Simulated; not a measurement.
# CoHO+ (doublet): one geometry, many settings, part 2 of 2

Gaussian basis; the settings change from run to run. Earlier steps stand in the parts before.

## Step 6: CCSD/6-31G

in.yaml

```yaml
crystal:
  periodic: [false, false, false]
  atoms:
    - {symbol: Co, position_ang: [0.000000, 0.016178, 0.389046]}
    - {symbol: O, position_ang: [0.000000, -0.107788, -1.323644]}
    - {symbol: H, position_ang: [0.000000, 0.765063, -1.736447]}
basis:
  gaussian: {orbitals: 6-31G, point_charges: [{charge: -0.50, position_ang: [3.049, -0.072, -0.141]}]}
total_charge: 1
magnetization: {spin_polarized: true, initial_magnetization: 1}
hamiltonian: {xc: {name: r2SCAN}}
correlation: {method: ccsd, electrons: all}
accuracy: high
scf: {lower_state_search: off}
```

On the command line:

```
$ dft run in.yaml --threads 1 --pin off --events-out ev --progress --plain --max-ram 2393MiB
```

The program printed:

```text
Functional definition: r2SCAN
  name "r2SCAN"
  cite "Furness, Kaplan, Ning, Perdew & Sun, J. Phys. Chem. Lett. 11, 8208 (2020) doi:10.1021/acs.jpclett.0c02405"
  cite "Furness, Kaplan, Ning, Perdew & Sun, J. Phys. Chem. Lett. 11, 9248 (2020) doi:10.1021/acs.jpclett.0c03077"
  parent r2scan
  parameter k0 = 0.174
  parameter k1 = 0.065
  parameter a1 = 4.9479
  exchange = r2scan_x(k0 = k0, k1 = k1, a1 = a1)
  correlation = r2scan_c
these checks for a lower state are left out or cut short: stability, starts, cluster_reference, orbital_swaps, neighbouring_geometries, increment
714 factors; integrals over basis functions are off by at most 4.0e-9 eV
mean field evaluation 1: about -39659.1054 eV, gradient 7.1e1 eV
mean field evaluation 2: about -39659.0881 eV, gradient 7.1e1 eV
mean field evaluation 4: about -39557.6057 eV, gradient 1.6e2 eV
mean field evaluation 8: about -39675.5743 eV, gradient 2.2e0 eV
mean field evaluation 16: about -39675.5825 eV, gradient 4.6e-2 eV
mean field evaluation 32: about -39675.5860 eV, gradient 4.4e-3 eV
mean field -39675.58602166 eV, -1458.0508932179 hartree, gradient 2.6e-8 eV, S^2 1.718826; 0 other end points of the search recorded, 0 dependent functions left out
reference -39628.26127764 eV, -1456.3117409531 hartree; 18, 17 occupied and 22, 23 virtual orbitals, 714 factors
second order -10.88420600 eV of doubles, -0.90227861 eV of singles
cycle   1  -8.80367341 eV  change     2.9e0 eV  update   2.5e-1
cycle   2  -9.94488975 eV  change    -1.1e0 eV  update   1.7e-1
cycle   3  -10.09751210 eV  change   -1.5e-1 eV  update   2.8e-2
cycle   4  -10.16332944 eV  change   -6.6e-2 eV  update   2.3e-2
cycle   5  -10.22900735 eV  change   -6.6e-2 eV  update   2.0e-2
cycle   6  -10.32154332 eV  change   -9.3e-2 eV  update   1.7e-2
cycle   7  -10.38742980 eV  change   -6.6e-2 eV  update   1.3e-2
cycle   8  -10.44579678 eV  change   -5.8e-2 eV  update   1.1e-2
cycle   9  -10.50883568 eV  change   -6.3e-2 eV  update   8.0e-3
cycle  10  -10.52494654 eV  change   -1.6e-2 eV  update   5.4e-3
cycle  11  -10.53690861 eV  change   -1.2e-2 eV  update   3.4e-3
cycle  12  -10.54342324 eV  change   -6.5e-3 eV  update   2.4e-3
cycle  13  -10.54073891 eV  change    2.7e-3 eV  update   1.8e-3
cycle  14  -10.54666105 eV  change   -5.9e-3 eV  update   1.4e-3
cycle  15  -10.54562897 eV  change    1.0e-3 eV  update   1.1e-3
cycle  16  -10.54650024 eV  change   -8.7e-4 eV  update   9.6e-4
cycle  17  -10.54658657 eV  change   -8.6e-5 eV  update   8.7e-4
cycle  18  -10.54625440 eV  change    3.3e-4 eV  update   8.0e-4
cycle  19  -10.54729126 eV  change   -1.0e-3 eV  update   7.4e-4
cycle  20  -10.54736556 eV  change   -7.4e-5 eV  update   6.9e-4
cycle  21  -10.54702410 eV  change    3.4e-4 eV  update   6.7e-4
cycle  22  -10.54731197 eV  change   -2.9e-4 eV  update   6.1e-4
cycle  23  -10.54781043 eV  change   -5.0e-4 eV  update   5.3e-4
cycle  24  -10.54855228 eV  change   -7.4e-4 eV  update   4.9e-4
cycle  25  -10.54916478 eV  change   -6.1e-4 eV  update   4.2e-4
cycle  26  -10.54908097 eV  change    8.4e-5 eV  update   3.5e-4
cycle  27  -10.54946064 eV  change   -3.8e-4 eV  update   2.9e-4
cycle  28  -10.54953627 eV  change   -7.6e-5 eV  update   2.6e-4
cycle  29  -10.54960179 eV  change   -6.6e-5 eV  update   2.3e-4
cycle  30  -10.54940263 eV  change    2.0e-4 eV  update   2.0e-4
cycle  31  -10.54933313 eV  change    7.0e-5 eV  update   1.7e-4
cycle  32  -10.54926464 eV  change    6.8e-5 eV  update   1.5e-4
cycle  33  -10.54942502 eV  change   -1.6e-4 eV  update   1.4e-4
cycle  34  -10.54943611 eV  change   -1.1e-5 eV  update   1.3e-4
cycle  35  -10.54951114 eV  change   -7.5e-5 eV  update   1.3e-4
cycle  36  -10.54955269 eV  change   -4.2e-5 eV  update   1.3e-4
cycle  37  -10.54953995 eV  change    1.3e-5 eV  update   1.3e-4
cycle  38  -10.54957517 eV  change   -3.5e-5 eV  update   1.3e-4
cycle  39  -10.54958401 eV  change   -8.8e-6 eV  update   1.3e-4
cycle  40  -10.54957699 eV  change    7.0e-6 eV  update   1.3e-4
cycle  41  -10.54957882 eV  change   -1.8e-6 eV  update   1.3e-4
cycle  42  -10.54957617 eV  change    2.6e-6 eV  update   1.3e-4
cycle  43  -10.54961820 eV  change   -4.2e-5 eV  update   1.3e-4
cycle  44  -10.54959878 eV  change    1.9e-5 eV  update   1.3e-4
cycle  45  -10.54965085 eV  change   -5.2e-5 eV  update   1.3e-4
cycle  46  -10.54968376 eV  change   -3.3e-5 eV  update   1.3e-4
cycle  47  -10.54973593 eV  change   -5.2e-5 eV  update   1.2e-4
cycle  48  -10.54987257 eV  change   -1.4e-4 eV  update   1.2e-4
cycle  49  -10.54987075 eV  change    1.8e-6 eV  update   1.2e-4
cycle  50  -10.54989839 eV  change   -2.8e-5 eV  update   1.1e-4
cycle  51  -10.54986572 eV  change    3.3e-5 eV  update   1.1e-4
cycle  52  -10.54990639 eV  change   -4.1e-5 eV  update   1.1e-4
cycle  53  -10.54991065 eV  change   -4.3e-6 eV  update   1.1e-4
cycle  54  -10.55003616 eV  change   -1.3e-4 eV  update   9.9e-5
cycle  55  -10.55003846 eV  change   -2.3e-6 eV  update   9.2e-5
cycle  56  -10.55004753 eV  change   -9.1e-6 eV  update   8.8e-5
cycle  57  -10.55002721 eV  change    2.0e-5 eV  update   8.5e-5
cycle  58  -10.54996131 eV  change    6.6e-5 eV  update   8.3e-5
cycle  59  -10.54994798 eV  change    1.3e-5 eV  update   8.1e-5
cycle  60  -10.54988222 eV  change    6.6e-5 eV  update   8.1e-5
cycle  61  -10.54984843 eV  change    3.4e-5 eV  update   7.9e-5
cycle  62  -10.54978292 eV  change    6.6e-5 eV  update   7.8e-5
cycle  63  -10.54975360 eV  change    2.9e-5 eV  update   7.7e-5
cycle  64  -10.54971118 eV  change    4.2e-5 eV  update   7.6e-5
cycle  65  -10.54970975 eV  change    1.4e-6 eV  update   7.5e-5
cycle  66  -10.54971849 eV  change   -8.7e-6 eV  update   7.4e-5
cycle  67  -10.54972659 eV  change   -8.1e-6 eV  update   7.4e-5
cycle  68  -10.54974752 eV  change   -2.1e-5 eV  update   7.4e-5
cycle  69  -10.54974738 eV  change    1.5e-7 eV  update   7.4e-5
cycle  70  -10.54974103 eV  change    6.3e-6 eV  update   7.4e-5
cycle  71  -10.54973850 eV  change    2.5e-6 eV  update   7.4e-5
cycle  72  -10.54972451 eV  change    1.4e-5 eV  update   7.4e-5
cycle  73  -10.54971983 eV  change    4.7e-6 eV  update   7.4e-5
cycle  74  -10.54972727 eV  change   -7.4e-6 eV  update   7.3e-5
cycle  75  -10.54975735 eV  change   -3.0e-5 eV  update   7.3e-5
cycle  76  -10.54978187 eV  change   -2.5e-5 eV  update   7.3e-5
cycle  77  -10.54978926 eV  change   -7.4e-6 eV  update   7.2e-5
cycle  78  -10.54982523 eV  change   -3.6e-5 eV  update   7.2e-5
cycle  79  -10.54980609 eV  change    1.9e-5 eV  update   7.1e-5
cycle  80  -10.54982228 eV  change   -1.6e-5 eV  update   7.1e-5
cycle  81  -10.54981265 eV  change    9.6e-6 eV  update   7.1e-5
cycle  82  -10.54983004 eV  change   -1.7e-5 eV  update   7.0e-5
cycle  83  -10.54980571 eV  change    2.4e-5 eV  update   7.0e-5
cycle  84  -10.54979803 eV  change    7.7e-6 eV  update   6.9e-5
cycle  85  -10.54976308 eV  change    3.5e-5 eV  update   6.9e-5
cycle  86  -10.54976177 eV  change    1.3e-6 eV  update   6.8e-5
cycle  87  -10.54974990 eV  change    1.2e-5 eV  update   6.8e-5
cycle  88  -10.54974580 eV  change    4.1e-6 eV  update   6.8e-5
cycle  89  -10.54974530 eV  change    5.0e-7 eV  update   6.8e-5
cycle  90  -10.54977065 eV  change   -2.5e-5 eV  update   6.8e-5
cycle  91  -10.54977606 eV  change   -5.4e-6 eV  update   6.8e-5
cycle  92  -10.54978964 eV  change   -1.4e-5 eV  update   6.8e-5
cycle  93  -10.54976765 eV  change    2.2e-5 eV  update   6.7e-5
cycle  94  -10.54975703 eV  change    1.1e-5 eV  update   6.7e-5
cycle  95  -10.54971248 eV  change    4.5e-5 eV  update   6.6e-5
cycle  96  -10.54971933 eV  change   -6.8e-6 eV  update   6.5e-5
cycle  97  -10.54969120 eV  change    2.8e-5 eV  update   6.3e-5
cycle  98  -10.54967340 eV  change    1.8e-5 eV  update   6.2e-5
cycle  99  -10.54971715 eV  change   -4.4e-5 eV  update   6.0e-5
cycle 100  -10.54960949 eV  change    1.1e-4 eV  update   5.8e-5
cycle 101  -10.54963977 eV  change   -3.0e-5 eV  update   5.1e-5
cycle 102  -10.54961833 eV  change    2.1e-5 eV  update   4.4e-5
cycle 103  -10.54965806 eV  change   -4.0e-5 eV  update   3.7e-5
cycle 104  -10.54964392 eV  change    1.4e-5 eV  update   3.1e-5
cycle 105  -10.54965087 eV  change   -6.9e-6 eV  update   2.6e-5
cycle 106  -10.54963819 eV  change    1.3e-5 eV  update   2.2e-5
cycle 107  -10.54965706 eV  change   -1.9e-5 eV  update   2.0e-5
cycle 108  -10.54967508 eV  change   -1.8e-5 eV  update   1.8e-5
cycle 109  -10.54966212 eV  change    1.3e-5 eV  update   1.6e-5
cycle 110  -10.54968758 eV  change   -2.5e-5 eV  update   1.4e-5
cycle 111  -10.54966516 eV  change    2.2e-5 eV  update   1.2e-5
cycle 112  -10.54966604 eV  change   -8.9e-7 eV  update   9.5e-6
cycle 113  -10.54966001 eV  change    6.0e-6 eV  update   8.5e-6
cycle 114  -10.54966396 eV  change   -3.9e-6 eV  update   7.5e-6
cycle 115  -10.54966180 eV  change    2.2e-6 eV  update   6.6e-6
cycle 116  -10.54966011 eV  change    1.7e-6 eV  update   6.0e-6
cycle 117  -10.54965385 eV  change    6.3e-6 eV  update   5.1e-6
cycle 118  -10.54965036 eV  change    3.5e-6 eV  update   4.7e-6
cycle 119  -10.54965124 eV  change   -8.9e-7 eV  update   4.1e-6
cycle 120  -10.54964712 eV  change    4.1e-6 eV  update   3.6e-6
cycle 121  -10.54965013 eV  change   -3.0e-6 eV  update   3.4e-6
cycle 122  -10.54964774 eV  change    2.4e-6 eV  update   3.1e-6
cycle 123  -10.54964828 eV  change   -5.5e-7 eV  update   2.9e-6
cycle 124  -10.54964700 eV  change    1.3e-6 eV  update   2.7e-6
cycle 125  -10.54964805 eV  change   -1.1e-6 eV  update   2.5e-6
cycle 126  -10.54964791 eV  change    1.4e-7 eV  update   2.3e-6
cycle 127  -10.54964785 eV  change    5.8e-8 eV  update   2.0e-6
cycle 128  -10.54964625 eV  change    1.6e-6 eV  update   1.8e-6
cycle 129  -10.54964343 eV  change    2.8e-6 eV  update   1.7e-6
cycle 130  -10.54964277 eV  change    6.6e-7 eV  update   1.5e-6
cycle 131  -10.54964050 eV  change    2.3e-6 eV  update   1.4e-6
cycle 132  -10.54964076 eV  change   -2.6e-7 eV  update   1.3e-6
cycle 133  -10.54963992 eV  change    8.5e-7 eV  update   1.3e-6
cycle 134  -10.54964023 eV  change   -3.1e-7 eV  update   1.2e-6
cycle 135  -10.54963998 eV  change    2.5e-7 eV  update   1.2e-6
cycle 136  -10.54964040 eV  change   -4.2e-7 eV  update   1.2e-6
cycle 137  -10.54964075 eV  change   -3.5e-7 eV  update   1.1e-6
cycle 138  -10.54964116 eV  change   -4.1e-7 eV  update   1.1e-6
cycle 139  -10.54964150 eV  change   -3.4e-7 eV  update   1.1e-6
cycle 140  -10.54964135 eV  change    1.5e-7 eV  update   1.1e-6
cycle 141  -10.54964154 eV  change   -1.9e-7 eV  update   1.1e-6
cycle 142  -10.54964095 eV  change    5.9e-7 eV  update   1.0e-6
cycle 143  -10.54964109 eV  change   -1.4e-7 eV  update   1.0e-6
cycle 144  -10.54964084 eV  change    2.6e-7 eV  update   1.0e-6
cycle 145  -10.54964086 eV  change   -1.9e-8 eV  update   1.0e-6
cycle 146  -10.54964093 eV  change   -6.9e-8 eV  update   1.0e-6
cycle 147  -10.54964097 eV  change   -4.9e-8 eV  update   1.0e-6
cycle 148  -10.54964098 eV  change   -5.0e-9 eV  update   1.0e-6
cycle 149  -10.54964100 eV  change   -1.7e-8 eV  update   1.0e-6
cycle 150  -10.54964100 eV  change   -4.2e-9 eV  update   1.0e-6
cycle 151  -10.54964100 eV  change  -6.3e-10 eV  update   1.0e-6
cycle 152  -10.54964101 eV  change   -1.0e-8 eV  update   1.0e-6
cycle 153  -10.54964098 eV  change    3.2e-8 eV  update   1.0e-6
cycle 154  -10.54964104 eV  change   -6.0e-8 eV  update   1.0e-6
cycle 155  -10.54964111 eV  change   -7.2e-8 eV  update   1.0e-6
cycle 156  -10.54964113 eV  change   -1.3e-8 eV  update   1.0e-6
cycle 157  -10.54964114 eV  change   -1.2e-8 eV  update   1.0e-6
cycle 158  -10.54964116 eV  change   -2.0e-8 eV  update   1.0e-6
cycle 159  -10.54964119 eV  change   -3.5e-8 eV  update   1.0e-6
cycle 160  -10.54964129 eV  change   -9.9e-8 eV  update   1.0e-6
cycle 161  -10.54964137 eV  change   -7.8e-8 eV  update   1.0e-6
cycle 162  -10.54964141 eV  change   -4.0e-8 eV  update   1.0e-6
cycle 163  -10.54964144 eV  change   -2.6e-8 eV  update   1.0e-6
cycle 164  -10.54964123 eV  change    2.0e-7 eV  update   1.0e-6
cycle 165  -10.54964119 eV  change    4.4e-8 eV  update   9.9e-7
cycle 166  -10.54964018 eV  change    1.0e-6 eV  update   9.6e-7
cycle 167  -10.54964034 eV  change   -1.6e-7 eV  update   8.9e-7
cycle 168  -10.54963955 eV  change    7.9e-7 eV  update   8.5e-7
cycle 169  -10.54963940 eV  change    1.5e-7 eV  update   8.2e-7
cycle 170  -10.54963893 eV  change    4.7e-7 eV  update   7.8e-7
cycle 171  -10.54963845 eV  change    4.8e-7 eV  update   7.4e-7
cycle 172  -10.54963803 eV  change    4.2e-7 eV  update   6.4e-7
cycle 173  -10.54963785 eV  change    1.8e-7 eV  update   6.1e-7
cycle 174  -10.54963782 eV  change    3.5e-8 eV  update   5.7e-7
cycle 175  -10.54963758 eV  change    2.4e-7 eV  update   5.3e-7
cycle 176  -10.54963817 eV  change   -6.0e-7 eV  update   5.0e-7
cycle 177  -10.54963803 eV  change    1.5e-7 eV  update   4.3e-7
cycle 178  -10.54963872 eV  change   -7.0e-7 eV  update   3.7e-7
cycle 179  -10.54963868 eV  change    4.6e-8 eV  update   3.1e-7
cycle 180  -10.54963890 eV  change   -2.2e-7 eV  update   2.8e-7
cycle 181  -10.54963919 eV  change   -2.9e-7 eV  update   2.6e-7
cycle 182  -10.54963949 eV  change   -3.0e-7 eV  update   2.1e-7
cycle 183  -10.54963981 eV  change   -3.2e-7 eV  update   1.9e-7
cycle 184  -10.54963986 eV  change   -4.4e-8 eV  update   1.6e-7
cycle 185  -10.54963999 eV  change   -1.4e-7 eV  update   1.4e-7
cycle 186  -10.54963992 eV  change    7.9e-8 eV  update   1.4e-7
cycle 187  -10.54964001 eV  change   -9.2e-8 eV  update   1.3e-7
cycle 188  -10.54963993 eV  change    8.1e-8 eV  update   1.1e-7
cycle 189  -10.54963996 eV  change   -3.2e-8 eV  update   1.0e-7
cycle 190  -10.54963990 eV  change    6.2e-8 eV  update   9.6e-8
cycle 191  -10.54963988 eV  change    1.7e-8 eV  update   9.2e-8
cycle 192  -10.54963984 eV  change    4.2e-8 eV  update   8.8e-8
cycle 193  -10.54963986 eV  change   -2.0e-8 eV  update   8.3e-8
cycle 194  -10.54963989 eV  change   -3.4e-8 eV  update   7.9e-8
cycle 195  -10.54963988 eV  change    8.9e-9 eV  update   7.6e-8
cycle 196  -10.54963994 eV  change   -5.3e-8 eV  update   7.5e-8
cycle 197  -10.54963993 eV  change    5.9e-9 eV  update   7.2e-8
cycle 198  -10.54963997 eV  change   -4.4e-8 eV  update   7.0e-8
cycle 199  -10.54963997 eV  change   2.4e-10 eV  update   6.9e-8
cycle 200  -10.54964001 eV  change   -3.2e-8 eV  update   6.7e-8
cycle 201  -10.54963999 eV  change    1.9e-8 eV  update   6.4e-8
cycle 202  -10.54963996 eV  change    2.6e-8 eV  update   6.0e-8
cycle 203  -10.54963992 eV  change    4.2e-8 eV  update   5.5e-8
cycle 204  -10.54963989 eV  change    2.7e-8 eV  update   5.3e-8
cycle 205  -10.54963990 eV  change   -6.5e-9 eV  update   5.1e-8
cycle 206  -10.54963986 eV  change    4.4e-8 eV  update   4.9e-8
cycle 207  -10.54963986 eV  change   -2.6e-9 eV  update   4.7e-8
cycle 208  -10.54963981 eV  change    4.9e-8 eV  update   4.4e-8
cycle 209  -10.54963980 eV  change    1.2e-8 eV  update   4.2e-8
cycle 210  -10.54963977 eV  change    3.0e-8 eV  update   3.8e-8
cycle 211  -10.54963978 eV  change   -1.0e-8 eV  update   3.5e-8
cycle 212  -10.54963977 eV  change    1.1e-8 eV  update   3.3e-8
cycle 213  -10.54963977 eV  change   -1.6e-9 eV  update   3.1e-8
cycle 214  -10.54963975 eV  change    2.1e-8 eV  update   2.9e-8
cycle 215  -10.54963973 eV  change    1.4e-8 eV  update   2.7e-8
cycle 216  -10.54963974 eV  change   -5.6e-9 eV  update   2.6e-8
cycle 217  -10.54963973 eV  change    1.1e-8 eV  update   2.5e-8
cycle 218  -10.54963974 eV  change   -1.0e-8 eV  update   2.5e-8
cycle 219  -10.54963974 eV  change    2.4e-9 eV  update   2.4e-8
cycle 220  -10.54963975 eV  change   -1.0e-8 eV  update   2.4e-8
cycle 221  -10.54963975 eV  change   -1.1e-9 eV  update   2.4e-8
cycle 222  -10.54963976 eV  change   -1.1e-8 eV  update   2.3e-8
cycle 223  -10.54963976 eV  change   -2.7e-9 eV  update   2.3e-8
cycle 224  -10.54963976 eV  change   -2.8e-9 eV  update   2.3e-8
cycle 225  -10.54963976 eV  change    1.8e-9 eV  update   2.3e-8
cycle 226  -10.54963976 eV  change    2.4e-9 eV  update   2.3e-8
cycle 227  -10.54963976 eV  change  -5.6e-11 eV  update   2.3e-8
cycle 228  -10.54963976 eV  change   -2.8e-9 eV  update   2.3e-8
cycle 229  -10.54963976 eV  change   7.0e-10 eV  update   2.3e-8
cycle 230  -10.54963976 eV  change   7.1e-10 eV  update   2.3e-8
cycle 231  -10.54963976 eV  change  -5.6e-10 eV  update   2.3e-8
cycle 232  -10.54963976 eV  change    2.0e-9 eV  update   2.3e-8
cycle 233  -10.54963976 eV  change   -2.1e-9 eV  update   2.3e-8
cycle 234  -10.54963976 eV  change   7.2e-10 eV  update   2.3e-8
cycle 235  -10.54963976 eV  change   -1.0e-9 eV  update   2.3e-8
cycle 236  -10.54963976 eV  change   1.1e-10 eV  update   2.2e-8
cycle 237  -10.54963976 eV  change    4.8e-9 eV  update   2.2e-8
cycle 238  -10.54963976 eV  change   -2.5e-9 eV  update   2.2e-8
cycle 239  -10.54963975 eV  change    1.0e-8 eV  update   2.2e-8
cycle 240  -10.54963975 eV  change   6.4e-10 eV  update   2.2e-8
cycle 241  -10.54963974 eV  change    8.8e-9 eV  update   2.2e-8
cycle 242  -10.54963974 eV  change   1.4e-10 eV  update   2.2e-8
cycle 243  -10.54963973 eV  change    7.3e-9 eV  update   2.2e-8
cycle 244  -10.54963973 eV  change   4.8e-10 eV  update   2.2e-8
cycle 245  -10.54963973 eV  change   6.3e-11 eV  update   2.2e-8
cycle 246  -10.54963973 eV  change  -6.4e-11 eV  update   2.2e-8
cycle 247  -10.54963973 eV  change  -2.0e-10 eV  update   2.2e-8
cycle 248  -10.54963973 eV  change   8.9e-11 eV  update   2.2e-8
cycle 249  -10.54963973 eV  change    3.0e-9 eV  update   2.1e-8
cycle 250  -10.54963973 eV  change   4.4e-10 eV  update   2.1e-8
cycle 251  -10.54963972 eV  change    4.4e-9 eV  update   2.1e-8
cycle 252  -10.54963972 eV  change   3.1e-10 eV  update   2.1e-8
cycle 253  -10.54963972 eV  change    2.1e-9 eV  update   2.1e-8
cycle 254  -10.54963973 eV  change   -9.4e-9 eV  update   2.1e-8
cycle 255  -10.54963973 eV  change   7.6e-11 eV  update   2.1e-8
cycle 256  -10.54963973 eV  change   -3.3e-9 eV  update   2.1e-8
cycle 257  -10.54963973 eV  change    7.8e-9 eV  update   2.0e-8
cycle 258  -10.54963973 eV  change   -5.6e-9 eV  update   2.0e-8
cycle 259  -10.54963973 eV  change    6.0e-9 eV  update   2.0e-8
cycle 260  -10.54963973 eV  change   -4.1e-9 eV  update   1.9e-8
cycle 261  -10.54963972 eV  change    8.6e-9 eV  update   1.9e-8
cycle 262  -10.54963972 eV  change   5.8e-10 eV  update   1.8e-8
cycle 263  -10.54963972 eV  change   -3.7e-9 eV  update   1.7e-8
cycle 264  -10.54963972 eV  change    1.4e-9 eV  update   1.7e-8
cycle 265  -10.54963974 eV  change   -1.7e-8 eV  update   1.6e-8
cycle 266  -10.54963974 eV  change   -2.1e-9 eV  update   1.4e-8
cycle 267  -10.54963975 eV  change   -7.3e-9 eV  update   1.2e-8
cycle 268  -10.54963974 eV  change    1.3e-8 eV  update   1.1e-8
cycle 269  -10.54963975 eV  change   -8.3e-9 eV  update   9.0e-9
cycle 270  -10.54963973 eV  change    1.3e-8 eV  update   8.0e-9
cycle 271  -10.54963974 eV  change   -3.3e-9 eV  update   5.6e-9
cycle 272  -10.54963973 eV  change    7.9e-9 eV  update   4.5e-9
cycle 273  -10.54963972 eV  change    5.0e-9 eV  update   3.6e-9
cycle 274  -10.54963972 eV  change   8.5e-10 eV  update   3.1e-9
Total energy: -39638.81091736 eV, -1456.6994330620 hartree
Checks for a lower state left out: stability, starts, cluster_reference, orbital_swaps, neighbouring_geometries, increment
```

It took 97 s on 1 thread of Arm Neoverse V2, shared host.

From the report: ⟨S²⟩ of the determinant 1.719 (pure doublet: 0.75); correlation -10.5496 eV; T1 0.031; largest double amplitude 0.17. The determinant is far from a pure spin state, so its energy mixes those of several spin states (harmless only where they are near-degenerate, as at dissociation). The orbitals are Kohn-Sham ones, so correlation energy and T1 don't compare with those on Hartree-Fock orbitals.

## Step 7: All runs side by side

 † marks a result that the program doubts.

```csv
level,correlated,functions,energy (eV),time
"MRCISD+Q(relaxed)(1,2)/STO-3G †",outside noble gas,24,-39201.9842,9 s
MP2 on UHF/6-31G,outside noble gas,40,-39634.1238,10 s
BCCD/def2-SVP (on B3LYP orbitals) †,outside noble gas,50,-39637.0852,42 s
"CASSCF(9,5)/def2-SVP",,50,-39625.9693,19 s
"CCSD/6-31G (beside a point charge, on r2SCAN orbitals)",all,40,-39638.8109,97 s
```

## Step 8: What came out

What follows sums up all 2 parts.

```
quantity                                                         value
    runs                                                             5
quickest                          MRCISD+Q(relaxed)(1,2)/STO-3G †, 9 s
 slowest  CCSD/6-31G (beside a point charge, on r2SCAN orbitals), 97 s
```

**Reading.** Total energies in different bases, with other cores or another treatment of relativity can't be set against each other. CCSD/6-31G (beside a point charge, on r2SCAN orbitals) took 11 times as long as MRCISD+Q(relaxed)(1,2)/STO-3G †; the jobs differ in more than the method.
